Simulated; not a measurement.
# Ag: relaxing cell and atoms and elastic constants, part 2 of 2

Aim: for Ag, 2 runs in a chain (relaxing cell and atoms and elastic constants).

DFT PBE, scalar-relativistic, plane waves, PAW. Earlier steps stand in the parts before.

## (3) Elastic constants

It takes the final geometry of step 2.

File input.yaml:

```yaml
crystal:
  lattice:
    - [0.0, 2.0737296433, 2.0737296433]
    - [2.0737296433, 0.0, 2.0737296433]
    - [2.0737296433, 2.0737296433, 0.0]
  atoms:
    - { symbol: Ag, position: [0.0, 0.0, 0.0] }
scf:
  occupations: { method: gaussian, width: 0.2 }
output:
  eigenvalues: true
hamiltonian:
  xc: pbe
elastic:
  mode: relaxed_ion
  amplitude: 0.01
kpoints:
  mp_grid: { grid: [28, 28, 28] }
```

The run is started by

```
$ dft run input.yaml --threads 8 --pin off --max-ram 16384MiB --backend cpu --events-out ev --progress --plain --runs-dir out
```

Output:

```text
Warning: RAYON_NUM_THREADS=8 ignored (pool sized by the plan → 8); use --threads N
Engine: dft, x86_64-unknown-linux-gnu
Pseudopotentials: kind: paw
Pseudopotential: Ag, paw, valence charge 19, recommended cutoff 420 eV (normal), Ag.paw
Functional definition: PBE
  parameter kappa = 0.804
  parameter beta = 0.06672455060314922
  exchange = pbe_x(kappa = kappa, mu = beta*pi^2/3)
  correlation = pbe_c(beta = beta)
Crystal: 1 atoms, lattice volume = 17.836 Å³
Basis set: ecut = 420 eV, 339 PW (Γ), exchange–correlation on 40×40×40 points (8 copies of the dense FFT grid, shifted against one another)
Bands: 14, of which v1, the nominal top of the filled ones, is band 10 counted from 1 (9 counted from 0)
Symmetry: 48 space group operations
Space group: Fm-3m (ITA 225), of the structure as read, at distance tolerance 2.6e-5 Å
k-points: 624 of 21952
Non-local potential: Ag, projectors of the file, l = 0: 3, l = 1: 2, l = 2: 2, l = 3: 1
PAW form: soft (Blöchl's): semilocal exchange-correlation on the pseudo side does not see the compensation charge
PAW one-centre angular grid: Ag, 590 points (default); XC on 64 Gauss nodes
Initial density: superposition of atomic densities (neutral atoms: chi_scale 0, normalization atom), corrected by the library's trained network
Initial wavefunctions: pseudopotential atomic-orbital guess
Functional: x = pbe(κ = 0.804, μ = 0.2195149727645171), c = pbe(β = 0.06672455060314922)
SCF iter   1: F=—  HF=-7590.556281 eV  |F-HF|=—  |Δ(HF+E_count)|=         —  Δρ=7.94e-4  dr2=2.03e-5  ethr=1.77e-3  ⟨swp⟩=4.0  Hψ=41435  notcnv=0
preconditioner: auto → none  [metal: Δε(μ)=0.006 eV  Ē_g=15.803 eV  σ=0.200 eV  W_gap=0.02  n_scr=8 (ndim 8)  ℏωp=29.2 eV  f_vac=0.000  D(μ)=0.26/eV (n_scr^D=0)  sad-step TF]
SCF iter   2: F=—  HF=-7590.556495 eV  |F-HF|=—  |Δ(HF+E_count)|=   2.14e-4  Δρ=4.30e-4  dr2=5.16e-6  ethr=1.07e-7  ⟨swp⟩=2.1  Hψ=19771  notcnv=0
SCF iter   3: F=—  HF=-7590.556538 eV  |F-HF|=—  |Δ(HF+E_count)|=   4.37e-5  Δρ=7.22e-5  dr2=4.03e-7  ethr=2.72e-8  ⟨swp⟩=2.0  Hψ=12028  notcnv=0
SCF iter   4: F=—  HF=-7590.556525 eV  |F-HF|=—  |Δ(HF+E_count)|=   1.34e-5  Δρ=2.19e-5  dr2=6.20e-8  ethr=2.12e-9  ⟨swp⟩=2.7  Hψ=13772  notcnv=0
SCF iter   5: F=—  HF=-7590.556525 eV  |F-HF|=—  |Δ(HF+E_count)|=   2.34e-9  Δρ=5.05e-6  dr2=2.70e-9  ethr=3.27e-10  ⟨swp⟩=2.5  Hψ=14089  notcnv=0
SCF iter   6: F=—  HF=-7590.556525 eV  |F-HF|=—  |Δ(HF+E_count)|=  8.91e-10  Δρ=4.79e-7  dr2=2.02e-11  ethr=1.42e-11  ⟨swp⟩=2.4  Hψ=13405  notcnv=0
SCF iter   7: F=-7590.556525 eV  HF=-7590.556525 eV  |F-HF|=0.00e0  |Δ(HF+E_count)|=  1.27e-11  Δρ=3.54e-8  dr2=7.54e-14  ethr=1.00e-12  ⟨swp⟩=3.9  Hψ=37550  notcnv=0
SCF 1 converged in 7 iterations: F = -7590.556525 eV  dr2 = 7.54e-14
Crystal: 1 atoms, lattice volume = 17.479 Å³
Basis set: ecut = 420 eV, 331 PW (Γ), exchange–correlation on 40×40×40 points (8 copies of the dense FFT grid, shifted against one another)
Symmetry: 16 space group operations
k-points: 1639 of 21952
Initial density: handed on by an earlier stage of this run
Initial wavefunctions: those handed on with the density
iter 1 solved again at ethr=5.41e-6 eV; its pass at ethr=3.10e-3 eV (dr2=1.03e-3 eV) is discarded
SCF iter   1: F=—  HF=-7590.554153 eV  |F-HF|=—  |Δ(HF+E_count)|=         —  Δρ=2.04e-3  dr2=7.82e-4  ethr=5.41e-6  ⟨swp⟩=1.6  Hψ=149422  notcnv=0  defer=51
preconditioner: auto → none  [metal: Δε(μ)=0.003 eV  Ē_g=15.987 eV  σ=0.200 eV  W_gap=0.01  n_scr=8 (ndim 8)  ℏωp=29.5 eV  f_vac=0.000  D(μ)=0.25/eV (n_scr^D=0)]
SCF iter   2: F=—  HF=-7590.553979 eV  |F-HF|=—  |Δ(HF+E_count)|=   1.74e-4  Δρ=1.20e-3  dr2=1.38e-4  ethr=4.12e-6  ⟨swp⟩=2.1  Hψ=31941  notcnv=0  defer=51
SCF iter   3: F=—  HF=-7590.553933 eV  |F-HF|=—  |Δ(HF+E_count)|=   4.62e-5  Δρ=3.54e-4  dr2=1.12e-5  ethr=7.24e-7  ⟨swp⟩=2.2  Hψ=33084  notcnv=0  defer=51
SCF iter   4: F=—  HF=-7590.553932 eV  |F-HF|=—  |Δ(HF+E_count)|=   3.36e-7  Δρ=3.39e-5  dr2=6.47e-8  ethr=5.87e-8  ⟨swp⟩=2.0  Hψ=36323  notcnv=0  defer=51
SCF iter   5: F=—  HF=-7590.553929 eV  |F-HF|=—  |Δ(HF+E_count)|=   2.89e-6  Δρ=3.17e-6  dr2=7.02e-10  ethr=3.40e-10  ⟨swp⟩=2.4  Hψ=37341  notcnv=0  defer=51
SCF iter   6: F=—  HF=-7590.553929 eV  |F-HF|=—  |Δ(HF+E_count)|=  3.08e-10  Δρ=1.99e-7  dr2=3.30e-12  ethr=3.70e-12  ⟨swp⟩=2.5  Hψ=37535  notcnv=0  defer=51
SCF iter   7: F=-7590.553929 eV  HF=-7590.553929 eV  |F-HF|=1.82e-12  |Δ(HF+E_count)|=  1.82e-12  Δρ=1.26e-8  dr2=2.04e-14  ethr=1.00e-12  ⟨swp⟩=4.1  Hψ=75441  notcnv=0
SCF 2 converged in 7 iterations: F = -7590.553929 eV  dr2 = 2.04e-14
Crystal: 1 atoms, lattice volume = 18.192 Å³
iter 1 solved again at ethr=3.07e-9 eV; its pass at ethr=3.10e-3 eV (dr2=5.84e-7 eV) is discarded
SCF iter   1: F=—  HF=-7590.554160 eV  |F-HF|=—  |Δ(HF+E_count)|=         —  Δρ=8.21e-5  dr2=6.57e-7  ethr=3.07e-9  ⟨swp⟩=2.3  Hψ=146083  notcnv=0  defer=1
preconditioner: auto → none  [metal: Δε(μ)=0.008 eV  Ē_g=15.610 eV  σ=0.200 eV  W_gap=0.02  n_scr=8 (ndim 8)  ℏωp=28.9 eV  f_vac=0.000  D(μ)=0.27/eV (n_scr^D=0)]
SCF iter   2: F=—  HF=-7590.554161 eV  |F-HF|=—  |Δ(HF+E_count)|=   8.78e-7  Δρ=3.90e-5  dr2=1.26e-7  ethr=3.07e-9  ⟨swp⟩=1.0  Hψ=22370  notcnv=0  defer=1
SCF iter   3: F=—  HF=-7590.554161 eV  |F-HF|=—  |Δ(HF+E_count)|=   2.22e-7  Δρ=4.63e-6  dr2=2.50e-9  ethr=6.65e-10  ⟨swp⟩=2.2  Hψ=36692  notcnv=0  defer=1
SCF iter   4: F=—  HF=-7590.554161 eV  |F-HF|=—  |Δ(HF+E_count)|=  7.69e-10  Δρ=2.78e-6  dr2=9.32e-10  ethr=1.31e-11  ⟨swp⟩=2.3  Hψ=36299  notcnv=0  defer=1
SCF iter   5: F=—  HF=-7590.554161 eV  |F-HF|=—  |Δ(HF+E_count)|=  9.09e-12  Δρ=1.19e-6  dr2=1.67e-10  ethr=4.91e-12  ⟨swp⟩=1.6  Hψ=27581  notcnv=0  defer=1
SCF iter   6: F=—  HF=-7590.554161 eV  |F-HF|=—  |Δ(HF+E_count)|=  4.55e-12  Δρ=2.49e-7  dr2=7.34e-12  ethr=8.81e-13 (applied; sched 1.00e-12)  ⟨swp⟩=2.6  Hψ=32688  notcnv=0  defer=1
SCF iter   7: F=-7590.554161 eV  HF=-7590.554161 eV  |F-HF|=9.09e-13  |Δ(HF+E_count)|=  9.09e-13  Δρ=2.65e-8  dr2=8.19e-14  ethr=1.00e-12  ⟨swp⟩=3.0  Hψ=89775  notcnv=0
SCF 3 converged in 7 iterations: F = -7590.554161 eV  dr2 = 8.19e-14
Crystal: 1 atoms, lattice volume = 18.014 Å³
SCF iter   1: F=—  HF=-7590.555925 eV  |F-HF|=—  |Δ(HF+E_count)|=         —  Δρ=1.54e-5  dr2=1.00e-9  ethr=1.00e-12  ⟨swp⟩=8.3  Hψ=173276  notcnv=0  defer=1
preconditioner: auto → none  [metal: Δε(μ)=0.012 eV  Ē_g=15.708 eV  σ=0.200 eV  W_gap=0.03  n_scr=8 (ndim 8)  ℏωp=29.0 eV  f_vac=0.000  D(μ)=0.26/eV (n_scr^D=0)]
SCF iter   2: F=—  HF=-7590.555925 eV  |F-HF|=—  |Δ(HF+E_count)|=   1.49e-7  Δρ=7.72e-6  dr2=2.45e-10  ethr=1.00e-12  ⟨swp⟩=2.5  Hψ=47863  notcnv=0  defer=1
SCF iter   3: F=—  HF=-7590.555925 eV  |F-HF|=—  |Δ(HF+E_count)|=   4.81e-8  Δρ=1.69e-6  dr2=1.29e-10  ethr=1.00e-12  ⟨swp⟩=2.0  Hψ=31438  notcnv=0  defer=1
SCF iter   4: F=-7590.555925 eV  HF=-7590.555925 eV  |F-HF|=1.82e-12  |Δ(HF+E_count)|=   1.68e-9  Δρ=1.66e-8  dr2=1.10e-14  ethr=1.00e-12  ⟨swp⟩=3.5  Hψ=92916  notcnv=0
SCF 4 converged in 4 iterations: F = -7590.555925 eV  dr2 = 1.10e-14
Crystal: 1 atoms, lattice volume = 17.657 Å³
SCF iter   1: F=—  HF=-7590.555886 eV  |F-HF|=—  |Δ(HF+E_count)|=         —  Δρ=6.89e-6  dr2=2.30e-10  ethr=1.00e-12  ⟨swp⟩=8.2  Hψ=173561  notcnv=0
preconditioner: auto → none  [metal: Δε(μ)=0.001 eV  Ē_g=15.902 eV  σ=0.200 eV  W_gap=0.00  n_scr=8 (ndim 8)  ℏωp=29.3 eV  f_vac=0.000  D(μ)=0.26/eV (n_scr^D=0)]
SCF iter   2: F=—  HF=-7590.555886 eV  |F-HF|=—  |Δ(HF+E_count)|=   2.70e-8  Δρ=3.44e-6  dr2=5.29e-11  ethr=1.00e-12  ⟨swp⟩=1.1  Hψ=36504  notcnv=0
SCF iter   3: F=—  HF=-7590.555886 eV  |F-HF|=—  |Δ(HF+E_count)|=   7.97e-9  Δρ=1.20e-6  dr2=1.61e-11  ethr=2.78e-13 (applied; sched 1.00e-12)  ⟨swp⟩=2.3  Hψ=32116  notcnv=0
SCF iter   4: F=-7590.555886 eV  HF=-7590.555886 eV  |F-HF|=2.73e-12  |Δ(HF+E_count)|=   1.04e-9  Δρ=1.46e-8  dr2=1.01e-14  ethr=1.00e-12  ⟨swp⟩=3.2  Hψ=90237  notcnv=0
SCF 5 converged in 4 iterations: F = -7590.555886 eV  dr2 = 1.01e-14
Crystal: 1 atoms, lattice volume = 17.834 Å³
Basis set: ecut = 420 eV, 335 PW (Γ), exchange–correlation on 40×40×40 points (8 copies of the dense FFT grid, shifted against one another)
Symmetry: 8 space group operations
k-points: 3060 of 21952
iter 1 solved again at ethr=1.04e-7 eV; its pass at ethr=3.10e-3 eV (dr2=1.98e-5 eV) is discarded
SCF iter   1: F=—  HF=-7590.555582 eV  |F-HF|=—  |Δ(HF+E_count)|=         —  Δρ=5.44e-4  dr2=1.61e-5  ethr=1.04e-7  ⟨swp⟩=2.1  Hψ=302715  notcnv=0  defer=21
preconditioner: auto → none  [metal: Δε(μ)=0.003 eV  Ē_g=15.806 eV  σ=0.200 eV  W_gap=0.01  n_scr=8 (ndim 8)  ℏωp=29.2 eV  f_vac=0.000  D(μ)=0.26/eV (n_scr^D=0)]
SCF iter   2: F=—  HF=-7590.555585 eV  |F-HF|=—  |Δ(HF+E_count)|=   3.50e-6  Δρ=2.61e-4  dr2=3.49e-6  ethr=8.48e-8  ⟨swp⟩=1.0  Hψ=41771  notcnv=0  defer=21
SCF iter   3: F=—  HF=-7590.555586 eV  |F-HF|=—  |Δ(HF+E_count)|=   9.38e-7  Δρ=1.80e-5  dr2=2.00e-8  ethr=1.83e-8  ⟨swp⟩=2.6  Hψ=68972  notcnv=0  defer=21
SCF iter   4: F=—  HF=-7590.555582 eV  |F-HF|=—  |Δ(HF+E_count)|=   4.20e-6  Δρ=5.17e-6  dr2=3.90e-9  ethr=1.05e-10  ⟨swp⟩=2.1  Hψ=60116  notcnv=0  defer=21
SCF iter   5: F=—  HF=-7590.555582 eV  |F-HF|=—  |Δ(HF+E_count)|=   1.18e-9  Δρ=9.80e-7  dr2=6.81e-11  ethr=2.05e-11  ⟨swp⟩=2.1  Hψ=58511  notcnv=0  defer=21
SCF iter   6: F=—  HF=-7590.555582 eV  |F-HF|=—  |Δ(HF+E_count)|=  2.46e-11  Δρ=2.00e-7  dr2=1.55e-12  ethr=3.58e-13 (applied; sched 1.00e-12)  ⟨swp⟩=2.5  Hψ=67305  notcnv=0  defer=482
SCF iter   7: F=-7590.555582 eV  HF=-7590.555582 eV  |F-HF|=0.00e0  |Δ(HF+E_count)|=  3.64e-12  Δρ=9.64e-9  dr2=3.65e-15  ethr=1.00e-12  ⟨swp⟩=4.0  Hψ=137402  notcnv=0
SCF 6 converged in 7 iterations: F = -7590.555582 eV  dr2 = 3.65e-15
iter 1 solved again at ethr=1.24e-9 eV; its pass at ethr=3.10e-3 eV (dr2=2.35e-7 eV) is discarded
SCF iter   1: F=—  HF=-7590.555581 eV  |F-HF|=—  |Δ(HF+E_count)|=         —  Δρ=5.33e-5  dr2=2.17e-7  ethr=1.24e-9  ⟨swp⟩=2.0  Hψ=267236  notcnv=0  defer=8
preconditioner: auto → none  [metal: Δε(μ)=0.002 eV  Ē_g=15.806 eV  σ=0.200 eV  W_gap=0.01  n_scr=8 (ndim 8)  ℏωp=29.2 eV  f_vac=0.000  D(μ)=0.26/eV (n_scr^D=0)]
SCF iter   2: F=—  HF=-7590.555582 eV  |F-HF|=—  |Δ(HF+E_count)|=   6.71e-7  Δρ=2.39e-5  dr2=3.44e-8  ethr=1.14e-9  ⟨swp⟩=2.3  Hψ=67413  notcnv=0  defer=8
SCF iter   3: F=—  HF=-7590.555582 eV  |F-HF|=—  |Δ(HF+E_count)|=   4.54e-8  Δρ=1.15e-5  dr2=1.63e-8  ethr=1.81e-10  ⟨swp⟩=2.3  Hψ=66154  notcnv=0  defer=8
SCF iter   4: F=—  HF=-7590.555582 eV  |F-HF|=—  |Δ(HF+E_count)|=  3.44e-10  Δρ=1.76e-6  dr2=1.15e-10  ethr=8.60e-11  ⟨swp⟩=2.1  Hψ=59191  notcnv=0  defer=8
SCF iter   5: F=—  HF=-7590.555582 eV  |F-HF|=—  |Δ(HF+E_count)|=  4.27e-10  Δρ=7.55e-8  dr2=3.17e-13  ethr=6.07e-13 (applied; sched 1.00e-12)  ⟨swp⟩=2.7  Hψ=72850  notcnv=0  defer=17
SCF iter   6: F=-7590.555582 eV  HF=-7590.555582 eV  |F-HF|=1.82e-12  |Δ(HF+E_count)|=  1.82e-12  Δρ=1.17e-8  dr2=9.96e-15  ethr=1.00e-12  ⟨swp⟩=4.0  Hψ=128721  notcnv=0
SCF 7 converged in 6 iterations: F = -7590.555582 eV  dr2 = 9.96e-15
Crystal: 1 atoms, lattice volume = 17.835 Å³
SCF iter   1: F=—  HF=-7590.556290 eV  |F-HF|=—  |Δ(HF+E_count)|=         —  Δρ=2.03e-6  dr2=8.15e-11  ethr=1.00e-12  ⟨swp⟩=8.4  Hψ=319492  notcnv=0  defer=2
preconditioner: auto → none  [metal: Δε(μ)=0.001 eV  Ē_g=15.805 eV  σ=0.200 eV  W_gap=0.00  n_scr=8 (ndim 8)  ℏωp=29.2 eV  f_vac=0.000  D(μ)=0.26/eV (n_scr^D=0)]
SCF iter   2: F=—  HF=-7590.556290 eV  |F-HF|=—  |Δ(HF+E_count)|=   2.03e-9  Δρ=9.94e-7  dr2=1.40e-11  ethr=4.29e-13 (applied; sched 1.00e-12)  ⟨swp⟩=1.0  Hψ=67708  notcnv=0  defer=4
SCF iter   3: F=—  HF=-7590.556290 eV  |F-HF|=—  |Δ(HF+E_count)|=  6.39e-10  Δρ=3.10e-7  dr2=6.04e-12  ethr=7.35e-14 (applied; sched 1.00e-12)  ⟨swp⟩=2.3  Hψ=65187  notcnv=0  defer=869
SCF iter   4: F=-7590.556290 eV  HF=-7590.556290 eV  |F-HF|=7.28e-12  |Δ(HF+E_count)|=  3.55e-11  Δρ=8.12e-8  dr2=6.49e-14  ethr=1.00e-12  ⟨swp⟩=3.1  Hψ=165634  notcnv=0
SCF 8 converged in 4 iterations: F = -7590.556290 eV  dr2 = 6.49e-14
SCF iter   1: F=—  HF=-7590.556290 eV  |F-HF|=—  |Δ(HF+E_count)|=         —  Δρ=2.03e-6  dr2=8.16e-11  ethr=1.00e-12  ⟨swp⟩=8.4  Hψ=325479  notcnv=0
SCF iter   2: F=—  HF=-7590.556290 eV  |F-HF|=—  |Δ(HF+E_count)|=   2.03e-9  Δρ=9.94e-7  dr2=1.39e-11  ethr=4.30e-13 (applied; sched 1.00e-12)  ⟨swp⟩=1.0  Hψ=67354  notcnv=0  defer=2
SCF iter   3: F=—  HF=-7590.556290 eV  |F-HF|=—  |Δ(HF+E_count)|=  6.39e-10  Δρ=3.11e-7  dr2=6.14e-12  ethr=7.34e-14 (applied; sched 1.00e-12)  ⟨swp⟩=2.3  Hψ=65022  notcnv=0  defer=822
SCF iter   4: F=-7590.556290 eV  HF=-7590.556290 eV  |F-HF|=7.28e-12  |Δ(HF+E_count)|=  3.73e-11  Δρ=8.12e-8  dr2=6.30e-14  ethr=1.00e-12  ⟨swp⟩=3.1  Hψ=165844  notcnv=0
SCF 9 converged in 4 iterations: F = -7590.556290 eV  dr2 = 6.30e-14
SCF converged after 7 iterations
Free energy (F): -7590.556525 eV
Harris-Foulkes:  -7590.556525 eV  (|F-HF|=0.00e0)
Internal energy: -7590.551336 eV  (E = F + TS)
E sigma→0 (E₀):  -7590.553930 eV
Entropy (-TS):   -0.005189 eV (-5.189 meV/atom)
Fermi energy:    16.419876 eV
--- Per-component energies (eV) ---
  E_band       = -250.632157
  E_kinetic    = 526.974477
  E_local      = -2263.727005  (includes V_loc(G=0)·N_el)
  E_nonlocal   = 80.036816
  E_hartree    = 1026.148460
  E_xc         = -184.725379
  E_vxc        = -234.700462  (∫ρ·V_xc dr)
  E_paw        = -3902.010789  (= ΣΔE_a)
  E_vpaw       = -411.513241  (= ΣTr[D̂ρ^β])
  E_aug_tail   = 0.000328  (compensation charges beyond the density's cutoff)
  E_ewald      = -2873.248244
  E_smearing   = -0.005189  (= −TS)
  E_closure    = -0.000000  (closes the sum)
  Σ components = -7590.556525   (vs F -7590.556525, Δ=0.00e0)
--- Forces (eV/Å), atoms counted from 1 ---
  atom   1  Ag    -0.00000000     0.00000000    -0.00000000
  max |Σ_I F_I| component: 1.48e-31 eV/Å
--- Stress (GPa, compression-positive) ---
        0.005128       0.000000       0.000000
        0.000000       0.005128      -0.000000
        0.000000      -0.000000       0.005128
  P = ⅓ Tr σ = 0.0051 GPa (0.051 kbar)
--- Band table (eV; the first three rows and the last of 624) ---
  k-point 0: bands = ["-75.4853", "-38.8905", "-38.8905", "-38.8905", "8.9090", "11.7374", "11.7374", "11.7374", "12.6960", "12.6960", "32.1578", "35.4818", "35.4818", "35.4818"]
  k-point 1: bands = ["-75.4851", "-38.8922", "-38.8907", "-38.8907", "8.9478", "11.7286", "11.7480", "11.7480", "12.6919", "12.6919", "32.1658", "35.1080", "35.4944", "35.4944"]
  k-point 2: bands = ["-75.4846", "-38.8973", "-38.8915", "-38.8915", "9.0627", "11.7045", "11.7782", "11.7782", "12.6812", "12.6812", "32.1488", "34.2571", "35.5283", "35.5283"]
  k-point 623: bands = ["-75.4671", "-38.9822", "-38.9822", "-38.9441", "10.9251", "11.4913", "11.4913", "12.7085", "13.6282", "22.1510", "22.1510", "23.0419", "24.3063", "38.4491"]
--- Elastic constants: 2 strain directions × 4 members + reference (group order 48) ---
  dense FFT box of the reference and of every strained cell: 20×20×20
  strains applied: 11, 23; error gains: componentwise 1.00 (the most a stress slope's error grows in a printed constant), spectral 1.73 (1 for all six strains in a standard setting)
  C = ∂σ_k/∂η_j (tension-positive GPa; Voigt order 11 22 33 23 13 12):
       111.196     81.159     81.159     -0.000      0.000     -0.000
        81.159    111.196     81.159     -0.000     -0.000      0.000
        81.159     81.159    111.196      0.000      0.000     -0.000
         0.000      0.000     -0.000     42.280      0.000     -0.000
        -0.000      0.000     -0.000     -0.000     42.280      0.000
         0.000     -0.000     -0.000      0.000     -0.000     42.280
  reference stress σ⁰ (GPa):     -0.005     -0.005     -0.005      0.000     -0.000     -0.000
  C* (energy form; C + prestress term) asymmetry max|C*_kj − C*_jk| = 2.842e-14 GPa — a small one proves nothing (zero by symmetry where the batch's group is 432, −43m or m−3m); a large one is finite-difference/SCF noise where every solve meets its electron count
  moduli (Voigt/Reuss/Hill, GPa): K = 91.17/91.17/91.17   G = 31.38/24.49/27.93   E = 76.04   ν = 0.361
  mechanically stable: yes (min eigenvalue of sym C = 30.04 GPa)
  strain η (Voigt 11):  stress-route row diagonal C_11 = 111.20 GPa, energy-path curvature d²(F+E_count+ΔE)/dδ²/Ω₀ = 111.19 GPa
    cells at ±δ against ±2δ: C11 111.28 and 111.55 GPa, apart by 0.24 % of the column's largest entry
         δ    σ_11 (GPa)             F (eV)   n_scf  n_hpsi   n_pw
    -2.000e-2      -2.3743       -7590.5539295       7  420755    353   relax 0 steps, max|allowed force component| 0.00e0 eV/Å
    -1.000e-2      -1.1523       -7590.5558864       4  352086    360   relax 0 steps, max|allowed force component| 0.00e0 eV/Å
     1.000e-2       1.0734       -7590.5559247       4  365161    364   relax 0 steps, max|allowed force component| 0.00e0 eV/Å
     2.000e-2       2.0878       -7590.5541612       7  411156    370   relax 0 steps, max|allowed force component| 0.00e0 eV/Å
  strain η (Voigt 23):  stress-route row diagonal C_44 = 42.28 GPa, energy-path curvature d²(F+E_count+ΔE)/dδ²/Ω₀ = 42.28 GPa
    cells at ±δ against ±2δ: C44 42.31 and 42.39 GPa, apart by 0.20 % of the column's largest entry
         δ    σ_23 (GPa)             F (eV)   n_scf  n_hpsi   n_pw
    -2.000e-2      -0.8478       -7590.5555818       7  773510    363   relax 0 steps, max|allowed force component| 0.00e0 eV/Å
    -1.000e-2      -0.4231       -7590.5562896       4  660417    361   relax 0 steps, max|allowed force component| 0.00e0 eV/Å
     1.000e-2       0.4231       -7590.5562896       4  654739    361   relax 0 steps, max|allowed force component| 0.00e0 eV/Å
     2.000e-2       0.8478       -7590.5555818       6  698279    363   relax 0 steps, max|allowed force component| 0.00e0 eV/Å
```

It took 80 s on 8 threads of Intel Xeon at 2.50GHz (Skylake/Cascade Lake), shared host; peak memory 1.1 GiB.

Derived from the tensor and the density, 10.043 g/cm³, with v_l = √((B+4G/3)/ρ), v_t = √(G/ρ), v_m = [(2/v_t³+1/v_l³)/3]^(−1/3) and Θ = (ħ/k_B)·v_m·(6π²n/V)^(1/3):

| quantity | value |
| --- | --- |
| bulk modulus B | 91.2 GPa |
| shear modulus G | 27.9 GPa |
| B/G | 3.26 |
| universal anisotropy index | 1.40 |
| sound speeds v_l, v_t | 3576, 1668 m/s |
| Debye temperature Θ | 214 K |

Young's modulus by Cartesian direction:

| direction | E (GPa) |
| --- | --- |
| (1, 0, 0) | 43 |
| (0, 1, 0) | 43 |
| (0, 0, 1) | 43 |
| (1, 1, 0) | 79 |
| (1, 0, 1) | 79 |
| (0, 1, 1) | 79 |
| (1, 1, 1) | 110 |

## (4) The runs side by side

The summary covers parts 1 to 2.

| step | volume (Å³/atom) | pressure (GPa) | energy (eV) | gap on the mesh (eV) | time |
| --- | --- | --- | --- | --- | --- |
| 2 | 17.84 | 0.0 | -7590.554 | 0.00 | 16 s |

```
                           quantity                                                                      value
relaxed cell, step 2 (conventional)  a = 4.147 Å, b = 4.147 Å, c = 4.147 Å, α = 90.00°, β = 90.00°, γ = 90.00°
        C11, C12, C44 (relaxed-ion)                                                            111, 81, 42 GPa
       B, G, E (Hill) (relaxed-ion)                                                             91, 28, 76 GPa
        Poisson ratio (relaxed-ion)                                                                       0.36
                  Debye temperature                                                                      214 K
```

It is stable against strain: the least eigenvalue of C is 30 GPa. B/G = 3.26 lies over 1.75, which by Pugh's rule of thumb suggests ductile behaviour; Young's modulus ranges from about 43 to 110 GPa with direction. Against the measured lattice constant a of Ag, 4.086 Å (quoted in “Reaction selectivity of homochiral versus heterochiral intermolecular reactions of prochiral terminal alkynes on surfaces”, 2019, pmc:6739358), the calculated 4.147 Å is off by +1.5 %. 3 values of this kind are on record in papers (4.085 to 4.086 Å); this one was drawn at random among those near their median. That is the cell relaxed with PBE, without thermal expansion or zero-point motion.
